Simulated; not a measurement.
# Cs3Rb3B: stability and properties of the best candidate, part 2 of 4

A search for Cs3Rb3B left this cell lowest. How does it stand further tests, what are its properties?

DFT PBE, scalar-relativistic, plane waves, PAW. Earlier steps stand in the parts before.

## Step 3: Kicked and relaxed without symmetry

Atoms are moved at random (σ = 0.15 Å a coordinate) and the cell is strained at random (σ = 1.5 % a component).

input.yaml reads:

```yaml
crystal:
  lattice:
    - [8.9048878915, 0.0851806366, 0.02212332]
    - [-4.3772681908, 7.4349501183, -0.1418788733]
    - [-4.3946496648, -2.6595411046, 8.0296882387]
  atoms:
    - { symbol: Cs, position: [0.0074471182, 0.161063224, 0.5432601539] }
    - { symbol: Cs, position: [0.7057663922, 0.5569793613, 0.5478717394] }
    - { symbol: Cs, position: [0.3895466507, 0.8335921693, 0.5482917791] }
    - { symbol: Rb, position: [0.0413514408, 0.3094184108, 0.0511159609] }
    - { symbol: Rb, position: [0.2901393991, 0.011199853, -0.0066193851] }
    - { symbol: Rb, position: [0.6988485585, 0.6867577288, 0.0189400996] }
    - { symbol: B, position: [0.8669004407, 0.9409892531, 0.7971396524] }
basis:
  ecutwfc: 420
kpoints:
  mp_grid: { grid: [4, 4, 4] }
hamiltonian:
  xc: pbe
scf:
  occupations: { method: gaussian, width: 0.2 }
  lower_state_search: "off"
output:
  forces: true
  stress: true
  eigenvalues: true
relax:
  adjacent_minimum: "off"
  f_tol: 0.025
  max_steps: 60
  cell: { stress_tol: 0.25 }
```

Started as:

```bash
> dft run input.yaml --threads 1 --pin off --max-ram 2560MiB --backend cpu --events-out ev --progress --plain --runs-dir out
```

Log:

```text
Warning: RAYON_NUM_THREADS=4 ignored (pool sized by the plan → 1); use --threads N
Engine: dft, aarch64-unknown-linux-gnu
Pseudopotentials: kind: paw
Pseudopotential: Cs, paw, valence charge 9, recommended cutoff 420 eV (normal), Cs.paw
Pseudopotential: Rb, paw, valence charge 9, recommended cutoff 420 eV (normal), Rb.paw
Pseudopotential: B, paw, valence charge 3, recommended cutoff 420 eV (normal), B.paw
Functional definition: PBE
  parameter kappa = 0.804
  parameter beta = 0.06672455060314922
  exchange = pbe_x(kappa = kappa, mu = beta*pi^2/3)
  correlation = pbe_c(beta = beta)
Crystal: 7 atoms, lattice volume = 532.292 Å³
Basis set: ecut = 420 eV, 10397 PW (Γ), exchange–correlation on 120×120×128 points (8 copies of the dense FFT grid, shifted against one another)
Bands: 36, of which v1, the nominal top of the filled ones, is band 29 counted from 1 (28 counted from 0)
Symmetry: 1 space group operations
Space group: P1 (ITA 1), of the structure as read, at distance tolerance 8.1e-5 Å
k-points: 36 of 64 (time reversal used)
Non-local potential: Cs, projectors of the file, l = 0: 3, l = 1: 2, l = 2: 2, l = 3: 2
Non-local potential: Rb, projectors of the file, l = 0: 3, l = 1: 2, l = 2: 2
Non-local potential: B, projectors of the file, l = 0: 2, l = 1: 2, l = 2: 1
PAW form: soft (Blöchl's): semilocal exchange-correlation on the pseudo side does not see the compensation charge
PAW one-centre angular grid: Cs, 194 points (default); XC on 64 Gauss nodes
PAW one-centre angular grid: Rb, 110 points (default); XC on 64 Gauss nodes
PAW one-centre angular grid: B, 110 points (default); XC on 64 Gauss nodes
Initial density: superposition of atomic densities (neutral atoms: chi_scale 0, normalization atom), corrected by the library's trained network
Initial wavefunctions: pseudopotential atomic-orbital guess
Functional: x = pbe(κ = 0.804, μ = 0.2195149727645171), c = pbe(β = 0.06672455060314922)
SCF iter   1: F=—  HF=-26966.673360 eV  |F-HF|=—  |Δ(HF+E_count)|=         —  Δρ=3.90e-3  dr2=5.09e-1  ethr=1.77e-3  ⟨swp⟩=10.6  Hψ=5987  notcnv=0
preconditioner: auto → Kerker (q_TF=auto, 1.880 Å⁻¹)  [metal: Δε(μ)=0.010 eV  Ē_g=1.462 eV  σ=0.200 eV  W_gap=0.03  n_scr=58 (ndim 8)  ℏωp=4.3 eV  f_vac=0.000  D(μ)=6.45/eV (n_scr^D=26)]
SCF iter   2: F=—  HF=-26966.645116 eV  |F-HF|=—  |Δ(HF+E_count)|=   2.82e-2  Δρ=1.12e-3  dr2=4.18e-2  ethr=8.93e-4  ⟨swp⟩=1.0  Hψ=1584  notcnv=0
SCF iter   3: F=—  HF=-26966.644552 eV  |F-HF|=—  |Δ(HF+E_count)|=   5.64e-4  Δρ=4.29e-4  dr2=6.68e-3  ethr=7.34e-5  ⟨swp⟩=1.9  Hψ=1354  notcnv=0
SCF iter   4: F=—  HF=-26966.644365 eV  |F-HF|=—  |Δ(HF+E_count)|=   1.88e-4  Δρ=1.49e-4  dr2=8.27e-4  ethr=1.17e-5  ⟨swp⟩=2.6  Hψ=1994  notcnv=0
SCF iter   5: F=—  HF=-26966.644330 eV  |F-HF|=—  |Δ(HF+E_count)|=   3.43e-5  Δρ=5.35e-5  dr2=4.38e-5  ethr=1.45e-6  ⟨swp⟩=2.3  Hψ=1796  notcnv=0
SCF iter   6: F=—  HF=-26966.644183 eV  |F-HF|=—  |Δ(HF+E_count)|=   1.47e-4  Δρ=1.70e-5  dr2=6.11e-6  ethr=7.68e-8  ⟨swp⟩=2.0  Hψ=2062  notcnv=0
SCF iter   7: F=—  HF=-26966.644185 eV  |F-HF|=—  |Δ(HF+E_count)|=   1.74e-6  Δρ=5.81e-6  dr2=7.93e-7  ethr=1.07e-8  ⟨swp⟩=2.9  Hψ=2175  notcnv=0
SCF iter   8: F=—  HF=-26966.644185 eV  |F-HF|=—  |Δ(HF+E_count)|=   1.93e-7  Δρ=2.16e-6  dr2=1.26e-7  ethr=1.39e-9  ⟨swp⟩=2.9  Hψ=2236  notcnv=0
SCF iter   9: F=-26966.644185 eV  HF=-26966.644185 eV  |F-HF|=4.85e-9  |Δ(HF+E_count)|=   1.32e-9  Δρ=8.36e-7  dr2=1.65e-8  ethr=1.75e-10  ⟨swp⟩=11.2  Hψ=7003  notcnv=0
SCF 1 converged in 9 iterations: F = -26966.644185 eV  dr2 = 1.65e-8
relax step   1: F+E_penalty+E_count = -26966.64418517 eV  Δ(F+E_penalty+E_count) = +0.000e0 eV  max|allowed force component| = 2.770e-1 eV/Å  Δτ_max = 0.0000 Å  P = +0.328 GPa  Ω = 532.292 Å³  (9 SCF iters, dr2 threshold 1.00e-7 eV, accepted)
Crystal: 7 atoms, lattice volume = 541.215 Å³
Basis set: ecut = 420 eV, 10589 PW (Γ), exchange–correlation on 120×120×128 points (8 copies of the dense FFT grid, shifted against one another)
Initial density: handed on by an earlier stage of this run
Initial wavefunctions: those handed on with the density
iter 1 solved again at ethr=3.11e-4 eV; its pass at ethr=3.10e-3 eV (dr2=1.77e-1 eV) is discarded
SCF iter   1: F=—  HF=-26966.761554 eV  |F-HF|=—  |Δ(HF+E_count)|=         —  Δρ=2.67e-3  dr2=1.88e-1  ethr=3.11e-4  ⟨swp⟩=1.0  Hψ=7019  notcnv=0
preconditioner: auto → Kerker (q_TF=auto, 1.875 Å⁻¹)  [metal: Δε(μ)=0.017 eV  Ē_g=1.403 eV  σ=0.200 eV  W_gap=0.05  n_scr=58 (ndim 8)  ℏωp=4.2 eV  f_vac=0.000  D(μ)=7.61/eV (n_scr^D=34)]
SCF iter   2: F=—  HF=-26966.748395 eV  |F-HF|=—  |Δ(HF+E_count)|=   1.32e-2  Δρ=8.55e-4  dr2=1.14e-2  ethr=3.11e-4  ⟨swp⟩=1.4  Hψ=1326  notcnv=0
SCF iter   3: F=—  HF=-26966.747429 eV  |F-HF|=—  |Δ(HF+E_count)|=   9.66e-4  Δρ=3.46e-4  dr2=1.94e-3  ethr=2.01e-5  ⟨swp⟩=1.9  Hψ=1356  notcnv=0
SCF iter   4: F=—  HF=-26966.747287 eV  |F-HF|=—  |Δ(HF+E_count)|=   1.42e-4  Δρ=1.05e-4  dr2=2.21e-4  ethr=3.41e-6  ⟨swp⟩=2.0  Hψ=2232  notcnv=0
SCF iter   5: F=—  HF=-26966.747125 eV  |F-HF|=—  |Δ(HF+E_count)|=   1.62e-4  Δρ=3.63e-5  dr2=3.22e-5  ethr=3.88e-7  ⟨swp⟩=1.9  Hψ=1370  notcnv=0
SCF iter   6: F=—  HF=-26966.747128 eV  |F-HF|=—  |Δ(HF+E_count)|=   2.74e-6  Δρ=1.30e-5  dr2=2.99e-6  ethr=5.65e-8  ⟨swp⟩=2.1  Hψ=1525  notcnv=0
SCF iter   7: F=-26966.747128 eV  HF=-26966.747129 eV  |F-HF|=8.38e-8  |Δ(HF+E_count)|=   8.30e-7  Δρ=4.35e-6  dr2=4.56e-7  ethr=1.23e-9  ⟨swp⟩=11.5  Hψ=7252  notcnv=0
SCF 2 converged in 7 iterations: F = -26966.747128 eV  dr2 = 4.56e-7
relax step   2: F+E_penalty+E_count = -26966.74712844 eV  Δ(F+E_penalty+E_count) = -1.029e-1 eV  max|allowed force component| = 1.082e-1 eV/Å  Δτ_max = 0.1950 Å  P = +0.169 GPa  Ω = 541.215 Å³  energy of the carried Pulay correction = -1.594e-4 eV  (7 SCF iters, dr2 threshold 7.00e-7 eV, accepted)
Crystal: 7 atoms, lattice volume = 559.591 Å³
Basis set: ecut = 420 eV, 10923 PW (Γ), exchange–correlation on 120×120×128 points (8 copies of the dense FFT grid, shifted against one another)
iter 1 solved again at ethr=4.16e-4 eV; its pass at ethr=3.10e-3 eV (dr2=2.37e-1 eV) is discarded
SCF iter   1: F=—  HF=-26966.794701 eV  |F-HF|=—  |Δ(HF+E_count)|=         —  Δρ=2.71e-3  dr2=2.40e-1  ethr=4.16e-4  ⟨swp⟩=2.0  Hψ=6331  notcnv=0
preconditioner: auto → Kerker (q_TF=auto, 1.864 Å⁻¹)  [metal: Δε(μ)=0.003 eV  Ē_g=1.386 eV  σ=0.200 eV  W_gap=0.01  n_scr=58 (ndim 8)  ℏωp=4.2 eV  f_vac=0.000  D(μ)=7.83/eV (n_scr^D=34)]
SCF iter   2: F=—  HF=-26966.778393 eV  |F-HF|=—  |Δ(HF+E_count)|=   1.63e-2  Δρ=6.42e-4  dr2=9.80e-3  ethr=4.16e-4  ⟨swp⟩=1.5  Hψ=1325  notcnv=0
SCF iter   3: F=—  HF=-26966.777576 eV  |F-HF|=—  |Δ(HF+E_count)|=   8.17e-4  Δρ=2.30e-4  dr2=9.25e-4  ethr=1.72e-5  ⟨swp⟩=2.0  Hψ=1458  notcnv=0
SCF iter   4: F=—  HF=-26966.777596 eV  |F-HF|=—  |Δ(HF+E_count)|=   2.02e-5  Δρ=8.88e-5  dr2=1.53e-4  ethr=1.62e-6  ⟨swp⟩=3.0  Hψ=2355  notcnv=0
SCF iter   5: F=—  HF=-26966.777413 eV  |F-HF|=—  |Δ(HF+E_count)|=   1.83e-4  Δρ=3.52e-5  dr2=2.12e-5  ethr=2.69e-7  ⟨swp⟩=2.0  Hψ=1533  notcnv=0
SCF iter   6: F=—  HF=-26966.777413 eV  |F-HF|=—  |Δ(HF+E_count)|=   4.35e-7  Δρ=1.10e-5  dr2=2.11e-6  ethr=3.72e-8  ⟨swp⟩=2.0  Hψ=2169  notcnv=0
SCF iter   7: F=-26966.777413 eV  HF=-26966.777413 eV  |F-HF|=5.56e-8  |Δ(HF+E_count)|=   1.97e-7  Δρ=3.95e-6  dr2=3.36e-7  ethr=1.23e-9  ⟨swp⟩=10.9  Hψ=7268  notcnv=0
SCF 3 converged in 7 iterations: F = -26966.777413 eV  dr2 = 3.36e-7
relax step   3: F+E_penalty+E_count = -26966.77741310 eV  Δ(F+E_penalty+E_count) = -3.028e-2 eV  max|allowed force component| = 2.813e-2 eV/Å  Δτ_max = 0.0886 Å  P = -0.001 GPa  Ω = 559.591 Å³  energy of the carried Pulay correction = -4.796e-4 eV  (7 SCF iters, dr2 threshold 7.00e-7 eV, accepted)
Crystal: 7 atoms, lattice volume = 577.162 Å³
Basis set: ecut = 420 eV, 11277 PW (Γ), exchange–correlation on 120×120×128 points (8 copies of the dense FFT grid, shifted against one another)
iter 1 solved again at ethr=1.06e-4 eV; its pass at ethr=3.10e-3 eV (dr2=6.04e-2 eV) is discarded
SCF iter   1: F=—  HF=-26966.780572 eV  |F-HF|=—  |Δ(HF+E_count)|=         —  Δρ=1.38e-3  dr2=5.13e-2  ethr=1.06e-4  ⟨swp⟩=2.1  Hψ=7392  notcnv=0
preconditioner: auto → Kerker (q_TF=auto, 1.855 Å⁻¹)  [metal: Δε(μ)=0.029 eV  Ē_g=1.404 eV  σ=0.200 eV  W_gap=0.08  n_scr=58 (ndim 8)  ℏωp=4.1 eV  f_vac=0.000  D(μ)=7.27/eV (n_scr^D=34)]
SCF iter   2: F=—  HF=-26966.777138 eV  |F-HF|=—  |Δ(HF+E_count)|=   3.43e-3  Δρ=4.63e-4  dr2=3.53e-3  ethr=9.00e-5  ⟨swp⟩=1.1  Hψ=1303  notcnv=0
SCF iter   3: F=—  HF=-26966.776843 eV  |F-HF|=—  |Δ(HF+E_count)|=   2.95e-4  Δρ=1.74e-4  dr2=5.92e-4  ethr=6.20e-6  ⟨swp⟩=1.6  Hψ=1333  notcnv=0
SCF iter   4: F=—  HF=-26966.776778 eV  |F-HF|=—  |Δ(HF+E_count)|=   6.55e-5  Δρ=4.43e-5  dr2=5.06e-5  ethr=1.04e-6  ⟨swp⟩=3.0  Hψ=2321  notcnv=0
SCF iter   5: F=—  HF=-26966.776772 eV  |F-HF|=—  |Δ(HF+E_count)|=   5.73e-6  Δρ=1.71e-5  dr2=9.96e-6  ethr=8.87e-8  ⟨swp⟩=2.0  Hψ=1426  notcnv=0
SCF iter   6: F=—  HF=-26966.776602 eV  |F-HF|=—  |Δ(HF+E_count)|=   1.71e-4  Δρ=7.59e-6  dr2=1.14e-6  ethr=1.75e-8  ⟨swp⟩=3.0  Hψ=2415  notcnv=0
SCF iter   7: F=—  HF=-26966.776602 eV  |F-HF|=—  |Δ(HF+E_count)|=   7.02e-8  Δρ=2.93e-6  dr2=1.93e-7  ethr=2.00e-9  ⟨swp⟩=2.9  Hψ=2205  notcnv=0
SCF iter   8: F=-26966.776602 eV  HF=-26966.776602 eV  |F-HF|=2.69e-9  |Δ(HF+E_count)|=   2.77e-8  Δρ=9.01e-7  dr2=2.12e-8  ethr=8.68e-11  ⟨swp⟩=9.1  Hψ=6546  notcnv=0
SCF 4 converged in 8 iterations: F = -26966.776602 eV  dr2 = 2.12e-8
relax step   4: F+E_penalty+E_count = -26966.77660166 eV  Δ(F+E_penalty+E_count) = +8.114e-4 eV  max|allowed force component| = 2.934e-2 eV/Å  Δτ_max = 0.1005 Å  P = -0.009 GPa  Ω = 577.162 Å³  energy of the carried Pulay correction = -7.758e-4 eV  (8 SCF iters, dr2 threshold 4.95e-8 eV, rejected (line search))
Crystal: 7 atoms, lattice volume = 563.563 Å³
Basis set: ecut = 420 eV, 10995 PW (Γ), exchange–correlation on 120×120×128 points (8 copies of the dense FFT grid, shifted against one another)
iter 1 solved again at ethr=1.26e-5 eV; its pass at ethr=3.10e-3 eV (dr2=7.16e-3 eV) is discarded
SCF iter   1: F=—  HF=-26966.781862 eV  |F-HF|=—  |Δ(HF+E_count)|=         —  Δρ=7.43e-4  dr2=1.34e-2  ethr=1.26e-5  ⟨swp⟩=3.0  Hψ=7581  notcnv=0
eigensolver tolerance schedule calibrated: the retry pair's looser diagonalisation under-reported the residual by θ = 0.47 (0.20/decade); ethr = c·dr2/N_el runs at the constant in force after the calibration composes with the one it found (an armed cap, an earlier calibration), c = 2.6e-2
preconditioner: auto → Kerker (q_TF=auto, 1.862 Å⁻¹)  [metal: Δε(μ)=0.041 eV  Ē_g=1.399 eV  σ=0.200 eV  W_gap=0.11  n_scr=58 (ndim 8)  ℏωp=4.1 eV  f_vac=0.000  D(μ)=7.57/eV (n_scr^D=34)]
SCF iter   2: F=—  HF=-26966.780951 eV  |F-HF|=—  |Δ(HF+E_count)|=   9.11e-4  Δρ=2.87e-4  dr2=1.22e-3  ethr=6.19e-6  ⟨swp⟩=2.0  Hψ=1470  notcnv=0
SCF iter   3: F=—  HF=-26966.780829 eV  |F-HF|=—  |Δ(HF+E_count)|=   1.22e-4  Δρ=1.10e-4  dr2=2.71e-4  ethr=5.63e-7  ⟨swp⟩=3.0  Hψ=2255  notcnv=0
SCF iter   4: F=—  HF=-26966.780791 eV  |F-HF|=—  |Δ(HF+E_count)|=   3.76e-5  Δρ=2.92e-5  dr2=2.34e-5  ethr=1.25e-7  ⟨swp⟩=2.0  Hψ=2124  notcnv=0
SCF iter   5: F=—  HF=-26966.780787 eV  |F-HF|=—  |Δ(HF+E_count)|=   4.66e-6  Δρ=1.10e-5  dr2=2.21e-6  ethr=1.08e-8  ⟨swp⟩=2.6  Hψ=2315  notcnv=0
SCF iter   6: F=—  HF=-26966.780618 eV  |F-HF|=—  |Δ(HF+E_count)|=   1.69e-4  Δρ=4.10e-6  dr2=4.05e-7  ethr=1.02e-9  ⟨swp⟩=2.6  Hψ=2252  notcnv=0
SCF iter   7: F=—  HF=-26966.780618 eV  |F-HF|=—  |Δ(HF+E_count)|=   2.93e-8  Δρ=1.77e-6  dr2=8.53e-8  ethr=1.87e-10  ⟨swp⟩=2.0  Hψ=2126  notcnv=0
SCF iter   8: F=—  HF=-26966.780618 eV  |F-HF|=—  |Δ(HF+E_count)|=   5.84e-9  Δρ=5.05e-7  dr2=7.75e-9  ethr=3.93e-11  ⟨swp⟩=2.0  Hψ=2148  notcnv=0
SCF iter   9: F=-26966.780618 eV  HF=-26966.780618 eV  |F-HF|=2.11e-10  |Δ(HF+E_count)|=  4.66e-10  Δρ=2.00e-7  dr2=9.42e-10  ethr=1.00e-12  ⟨swp⟩=8.2  Hψ=5877  notcnv=0
SCF 5 converged in 9 iterations: F = -26966.780618 eV  dr2 = 9.42e-10
relax step   5: F+E_penalty+E_count = -26966.78061777 eV  Δ(F+E_penalty+E_count) = -3.205e-3 eV  max|allowed force component| = 4.006e-3 eV/Å  Δτ_max = 0.0410 Å  P = +0.007 GPa  Ω = 563.563 Å³  energy of the carried Pulay correction = -5.474e-4 eV  (9 SCF iters, accepted)
Basis set: ecut = 420 eV, 10995 PW (Γ), exchange–correlation on 120×120×144 points (8 copies of the dense FFT grid, shifted against one another)
Initial wavefunctions: pseudopotential atomic-orbital guess (no wavefunctions were taken with the density)
iter 1 solved again at ethr=3.60e-7 eV; its pass at ethr=3.10e-3 eV (dr2=2.05e-4 eV) is discarded
SCF iter   1: F=—  HF=-26966.781631 eV  |F-HF|=—  |Δ(HF+E_count)|=         —  Δρ=1.72e-5  dr2=1.23e-6  ethr=3.60e-7  ⟨swp⟩=6.4  Hψ=10683  notcnv=0
preconditioner: auto → Kerker (q_TF=auto, 1.862 Å⁻¹)  [metal: Δε(μ)=0.044 eV  Ē_g=1.403 eV  σ=0.200 eV  W_gap=0.12  n_scr=58 (ndim 8)  ℏωp=4.1 eV  f_vac=0.000  D(μ)=7.47/eV (n_scr^D=34)]
SCF iter   2: F=—  HF=-26966.781386 eV  |F-HF|=—  |Δ(HF+E_count)|=   2.45e-4  Δρ=8.76e-6  dr2=8.02e-8  ethr=2.17e-9  ⟨swp⟩=2.9  Hψ=2528  notcnv=0
SCF iter   3: F=—  HF=-26966.781388 eV  |F-HF|=—  |Δ(HF+E_count)|=   1.65e-6  Δρ=2.39e-6  dr2=1.85e-8  ethr=1.41e-10  ⟨swp⟩=2.0  Hψ=2022  notcnv=0
iter 4 did not close the SCF: its close was put off for the readings that it lacked (scf_convergence_deferred on its scf_iter line)
SCF iter   4: F=-26966.781388 eV  HF=-26966.781388 eV  |F-HF|=2.11e-9  |Δ(HF+E_count)|=   1.07e-7  Δρ=4.73e-7  dr2=1.16e-9  ethr=3.24e-11  ⟨swp⟩=2.0  Hψ=1487  notcnv=0
iter 5 did not close the SCF: its close was put off for the readings that it lacked (scf_convergence_deferred on its scf_iter line)
SCF iter   5: F=-26966.781388 eV  HF=-26966.781388 eV  |F-HF|=1.38e-10  |Δ(HF+E_count)|=   2.79e-9  Δρ=1.49e-7  dr2=3.50e-10  ethr=2.04e-12  ⟨swp⟩=2.1  Hψ=1522  notcnv=0
SCF iter   6: F=-26966.781388 eV  HF=-26966.781388 eV  |F-HF|=1.82e-11  |Δ(HF+E_count)|=  3.64e-11  Δρ=3.39e-8  dr2=3.63e-11  ethr=1.00e-12  ⟨swp⟩=3.0  Hψ=4620  notcnv=0
SCF 6 converged in 6 iterations: F = -26966.781388 eV  dr2 = 3.63e-11
relax step   6: F+E_penalty+E_count = -26966.78138777 eV  Δ(F+E_penalty+E_count) = -7.700e-4 eV  max|allowed force component| = 4.054e-3 eV/Å  Δτ_max = 0.0000 Å  P = +0.008 GPa  Ω = 563.563 Å³  stress off target by 2.45e-2 GPa  SCF on the basis re-selected at this cell (its energy is not comparable with the rows above)  (6 SCF iters)
basis re-selected at this cell: Δ(F+E_penalty+E_count) = -7.700e-4 eV, ΔP = +0.002 GPa vs the last step (what re-selecting the basis moved, of the pressure what is left beyond the Pulay correction that the steps carried, after the strain that the cell walked since its last selection, with what the two solves' SCF thresholds leave and, on support functions, any second-order correction that the steps lacked; it is no measure of the basis error at this ecutwfc). The dense FFT grid was sized anew with the basis: this SCF ran on 60×60×72 points, the steps before it on 60×60×64, so part of this shift can come from that change (see relax.cell in the input reference). This SCF's stress stands 2.45e-2 GPa from its target on what of the cell is left free (relax.cell.stress_tol is 2.50e-1 GPa) and its largest allowed force component is 4.05e-3 eV/Å (relax.f_tol is 2.50e-2 eV/Å): within both
SCF converged after 6 iterations
Free energy (F): -26966.781388 eV
Harris-Foulkes:  -26966.781388 eV  (|F-HF|=1.82e-11)
Internal energy: -26966.631937 eV  (E = F + TS)
E sigma→0 (E₀):  -26966.706663 eV
Entropy (-TS):   -0.149450 eV (-21.350 meV/atom)
Fermi energy:    2.433133 eV
--- Per-component energies (eV) ---
  E_band       = -596.175625
  E_kinetic    = 1034.065469
  E_local      = -3360.970303  (includes V_loc(G=0)·N_el)
  E_nonlocal   = 626.393217
  E_hartree    = 1047.423944
  E_xc         = -936.551495
  E_vxc        = -814.694738  (∫ρ·V_xc dr)
  E_paw        = -23132.735795  (= ΣΔE_a)
  E_vpaw       = -175.817155  (= ΣTr[D̂ρ^β])
  E_aug_tail   = -0.000008  (compensation charges beyond the density's cutoff)
  E_ewald      = -2244.256966
  E_smearing   = -0.149450  (= −TS)
  E_closure    = -0.000000  (closes the sum)
  Σ components = -26966.781388   (vs F -26966.781388, Δ=0.00e0)
--- Forces (eV/Å), atoms counted from 1 ---
  atom   1  Cs     0.00159725    -0.00167756     0.00337710
  atom   2  Cs    -0.00151721     0.00159375     0.00139969
  atom   3  Cs     0.00018742    -0.00148100     0.00185913
  atom   4  Rb     0.00125695    -0.00203694    -0.00405433
  atom   5  Rb    -0.00161894     0.00032725     0.00059880
  atom   6  Rb    -0.00010783     0.00328328    -0.00034988
  atom   7  B      0.00020222    -0.00000877    -0.00283092
  max |Σ_I F_I| component: 4.14e-7 eV/Å
--- Stress (GPa, compression-positive) ---
       -0.003752      -0.005104      -0.003941
       -0.005104       0.013131       0.008387
       -0.003941       0.008387       0.016002
  P = ⅓ Tr σ = 0.0085 GPa (0.085 kbar)
--- Band table (eV; the first three rows and the last of 36) ---
  k-point 0: bands = ["-26.0643", "-26.0610", "-26.0582", "-20.9436", "-20.9302", "-20.9275", "-10.2207", "-10.2075", "-10.2060", "-10.1802", "-10.1795", "-10.1786", "-10.1510", "-10.0796", "-10.0777", "-7.8885", "-7.8599", "-7.8544", "-7.8179", "-7.7892", "-7.7678", "-7.7657", "-7.6405", "-7.6380", "-2.4803", "1.0996", "2.1123", "2.3601", "2.3657", "3.2663", "3.4880", "3.4998", "3.5953", "3.6060", "3.6796", "3.8471"]
  k-point 1: bands = ["-26.0643", "-26.0610", "-26.0582", "-20.9436", "-20.9302", "-20.9275", "-10.2204", "-10.2073", "-10.2059", "-10.1801", "-10.1795", "-10.1785", "-10.1504", "-10.0796", "-10.0776", "-7.8884", "-7.8604", "-7.8547", "-7.8179", "-7.7923", "-7.7679", "-7.7658", "-7.6406", "-7.6381", "-2.4715", "1.1945", "2.0126", "2.3414", "2.3959", "3.0311", "3.3593", "3.4704", "3.5415", "3.6357", "3.8229", "3.9005"]
  k-point 2: bands = ["-26.0643", "-26.0610", "-26.0582", "-20.9436", "-20.9302", "-20.9275", "-10.2201", "-10.2072", "-10.2058", "-10.1801", "-10.1794", "-10.1785", "-10.1497", "-10.0795", "-10.0776", "-7.8883", "-7.8607", "-7.8552", "-7.8178", "-7.7955", "-7.7680", "-7.7660", "-7.6408", "-7.6383", "-2.4626", "1.3362", "1.8520", "2.3702", "2.3751", "2.9002", "3.3420", "3.4573", "3.4726", "3.6128", "3.7887", "3.8013"]
  k-point 35: bands = ["-26.0638", "-26.0612", "-26.0585", "-20.9397", "-20.9319", "-20.9297", "-10.2224", "-10.2080", "-10.1987", "-10.1886", "-10.1837", "-10.1644", "-10.1470", "-10.0849", "-10.0813", "-7.9169", "-7.8525", "-7.8332", "-7.7909", "-7.7841", "-7.7724", "-7.7564", "-7.6698", "-7.6535", "-2.4543", "1.6754", "2.0170", "2.1228", "2.2022", "2.7728", "2.9601", "3.1622", "3.3690", "3.4458", "3.9012", "3.9388"]
--- Relaxed structure (5 steps of the walk, 4 accepted, 1 SCFs on fresh bases) ---
  F+E_penalty+E_count = -26966.78138777 eV   max|allowed force component| = 4.054e-3 eV/Å   (the final SCF, on the basis selected at the relaxed cell)
  cell:  # Å, volume = 563.5626 Å³
    - [8.911636260145508, 0.027049445379877815, -0.015370456610859288]
    - [-4.430725336257164, 7.634654547114577, -0.02451017601777447]
    - [-4.415825693379163, -2.5801794964057594, 8.286988119719052]
  atoms:
    - { symbol: Cs, position: [0.007139235523625331, 0.16287930399534492, 0.5511923351529664] }
    - { symbol: Cs, position: [0.7030260092111749, 0.5401764889841427, 0.5496300196576059] }
    - { symbol: Cs, position: [0.3912725700638212, 0.8486472262863387, 0.5535896855370772] }
    - { symbol: Rb, position: [0.01084753373151488, 0.3071072866703854, 0.022552036428539392] }
    - { symbol: Rb, position: [0.3140402369375969, 0.010179562989578818, 0.018032233327363804] }
    - { symbol: Rb, position: [0.7166863320206103, 0.702347509079086, 0.019466391313443097] }
    - { symbol: B, position: [0.8569880827116565, 0.9286626222951232, 0.7855372987830037] }
```

It took 7.9 min on 1 thread of Arm Neoverse V1, shared host; peak memory 0.95 GiB.

The steps of the relaxation:

```
step  energy from step 1 (eV/cell)  largest force component (eV/Å)  pressure (GPa)  volume (Å³)
   1                        0.0000                          0.2770            0.33       532.29
   2                       -0.1029                          0.1082            0.17       541.21
   3                       -0.1332                          0.0281            0.00       559.59
   4                       -0.1324                          0.0293           -0.01       577.16
   5                       -0.1364                          0.0040            0.01       563.56
   6                       -0.1372                          0.0041            0.01       563.56
```

Step 1 is the start. Step 6 repeats the geometry before it on a plane-wave basis chosen anew for that cell, so its energy need not be comparable with the rows above. Step 4 was tried and not accepted.

|  | before | after | change |
| --- | --- | --- | --- |
| a (Å) | 8.905 | 8.912 | +0.1 % |
| b (Å) | 8.629 | 8.827 | +2.3 % |
| c (Å) | 9.532 | 9.738 | +2.2 % |
| α (°) | 91.17 | 90.22 | -1.0 % |
| β (°) | 117.49 | 117.11 | -0.3 % |
| γ (°) | 119.94 | 119.95 | 0.0 % |
| volume (Å³/atom) | 76.04 | 80.51 | +5.9 % |
| shortest distance (Å) | 3.039 | 3.294 | +8.4 % |
| space group (0.01 Å) | P1 | P1 | same |

Against the unmoved cell on the same mesh the energy changed by +0.1 meV/atom.

[end of part 2 of 4]
